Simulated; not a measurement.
**TePb2S under changes of volume**

One of the cells (31.788 Å³/atom); the others are scaled copies at fixed shape and fractional positions:

```
CELL_PARAMETERS angstrom
4.47449 0.00000 0.00000
0.00000 4.47449 0.00000
0.00000 0.00000 6.35085
ATOMIC_POSITIONS crystal
Pb 0.50000 0.50000 0.50000
Pb 0.00000 0.00000 0.00000
Te 0.50000 0.50000 0.00000
S 0.00000 0.00000 0.50000
```

The cell comes from a database or a generator and needn't be the stable form of this composition.

| Property | Result |
| --- | --- |
| Program | unnamed code |
| Functional | r2SCAN |
| Potentials or basis | built-in PAW |
| Cutoff | 500 eV (not typed: the program's choice for these potentials) |
| k mesh | 6 × 6 × 4 |
| Occupations | fermi-dirac, width 0.05 eV |
| Spin | no spin polarisation |

```csv
volume (Å³/atom),energy over the lowest point (meV/atom),pressure (GPa),gap on the mesh (eV)
29.880,?,?,?
30.516,1.77,1.0,0.22
31.152,0.00,-0.1,0.30
31.788,2.08,-1.0,0.38
32.424,7.61,-1.8,0.45
33.059,16.24,-2.5,0.52
33.695,27.63,-3.2,0.58
```

Task: What does the run at 29.880 Å³/atom give?

Result: Energy over the lowest point 7.80 meV/atom; pressure 2.1 GPa; gap on the mesh 0.13 eV.

Worked out: A Birch-Murnaghan fit of order 3 (a polynomial in V^(-2/3)) to the other rows has its minimum at 31.12 Å³/atom with B0 = V·E''(V) = 48 GPa and B' = 4.4 at fixed shape and positions, which overstates the stiffness. It gives 7.85 meV/atom at 29.880 Å³/atom, against the run's 7.80, and -dE/dV = 2.1 GPa, against 2.1. A straight line through the other rows of the gap, of slope 3.65 eV per unit of ln V (its deformation potential), extrapolates to 0.15 eV, against the run's 0.13.

Energies are extrapolated to zero smearing.

Caveats: spin-orbit coupling is left out, which as a rule narrows the gap of such compounds by several tenths of an eV; the PAW data sets come from PBE, with cores solved anew for the run's functional, which leaves a small shift of forces and pressure.

A mesh can miss the band edges.

Timing: 7 timed runs behind this (r2SCAN single point; inputs of 4 atoms) needed 6 to 9 s of wall time each (median 8 s), on 2 threads of AMD EPYC 7R13 (Zen 3). Launch command: `dft run input.yaml --threads 2 --pin off --max-ram 5632MiB --backend cpu --events-out ev --progress --plain --runs-dir out`. The hosts were shared, and the program was a development build.
